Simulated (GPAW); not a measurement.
A run of GPAW 26.7.0 is set up as follows.

Contents of run.py:

```python
import numpy as np
from ase.constraints import FixAtoms
from ase.io import read, write
from ase.optimize import BFGS
from gpaw import GPAW, PW, setup_paths

setup_paths.insert(0, '.')

atoms = read('Ga.xyz')
atoms.pbc = (True, True, False)
atoms.set_constraint(FixAtoms([0, 1, 2]))

calc = GPAW(mode=PW(450),
            xc='PBEsol',
            kpts={'size': (9, 9, 1), 'gamma': True},
            occupations={'name': 'fermi-dirac', 'width': 0.05},
            nbands=22,
            convergence={'density': 1e-05, 'energy': 1e-05},
            maxiter=150,
            poissonsolver={'dipolelayer': 'xy'},
            symmetry={'extra_ids': [1, 1, 1, 0, 0, 0], 'tolerance': 0.001},
            txt='gpaw.txt')
atoms.calc = calc
opt = BFGS(atoms, trajectory='relax.traj', logfile='-')
done = opt.run(fmax=0.02, steps=60)
calc.write('gs.gpw')
write('result.traj', atoms)
print('Converged:', done)
print('Cell:', atoms.cell.cellpar().round(4))
print('Volume:', round(atoms.get_volume(), 4))
print(atoms.get_scaled_positions().round(5))

v = calc.get_electrostatic_potential().mean(axis=(0, 1))
z = np.arange(len(v)) * atoms.cell[2, 2] / len(v)
ef = calc.get_fermi_level()
np.savetxt('planar.dat', np.c_[z, v], fmt='%.4f')
below, above = np.interp([1.5, atoms.cell[2, 2] - 1.5], z, v) - ef
print(f'Work functions: bottom {below:.4f} eV, top {above:.4f} eV')
print('Dipole moment:', *calc.get_dipole_moment().round(5), 'e A')
```

File Ga.xyz:

```xyz
6
Lattice="2.9851085407 -0.0000000000 0.0000000000 0.3437091101 2.9652549718 -0.0000000000 0.0000000000 0.0000000000 24.9277792079" Properties=species:S:1:pos:R:3 pbc="T T T"
Ga     1.6644088254      1.4826274859      7.5000000000
Ga     0.0000000000      0.0000000000      9.4855558416
Ga     1.6644088254      1.4826274859     11.4711116831
Ga     0.0000000000      0.0000000000     13.4566675247
Ga     1.6644088254      1.4826274859     15.4422233663
Ga     0.0000000000      0.0000000000     17.4277792079
```

Potentials or basis: PAW data sets generated in the run's folder for this functional, pw.

Launch:

```bash
$ gpaw-setup -f PBEsol Ga
$ OMP_NUM_THREADS=1 python run.py
```

Task: What does it give for the band gap on the k mesh?

Result: None (metal or under the smearing width).

Task: Predict the work function of the lower face.

Result: 4.29 eV.

Final structure:
```xyz
6
Lattice="2.9851 0.0000 0.0000 0.3437 2.9653 0.0000 0.0000 0.0000 24.9278" Properties=species:S:1:pos:R:3 pbc="T T T"
Ga    1.6644    1.4826    7.5000
Ga    0.0000    0.0000    9.4856
Ga    1.6644    1.4826   11.4711
Ga    0.0000    0.0000   13.4670
Ga    1.6644    1.4826   15.4735
Ga    0.0000    0.0000   17.4944
```

Caveat: the real-space grid changes only in steps as the cell moves.

Time and hardware: the PBEsol relaxation behind this (6 atoms in its input) took 10 min (wall time) on one thread of Arm Neoverse V1. The host was shared with other jobs, which can slow a run.
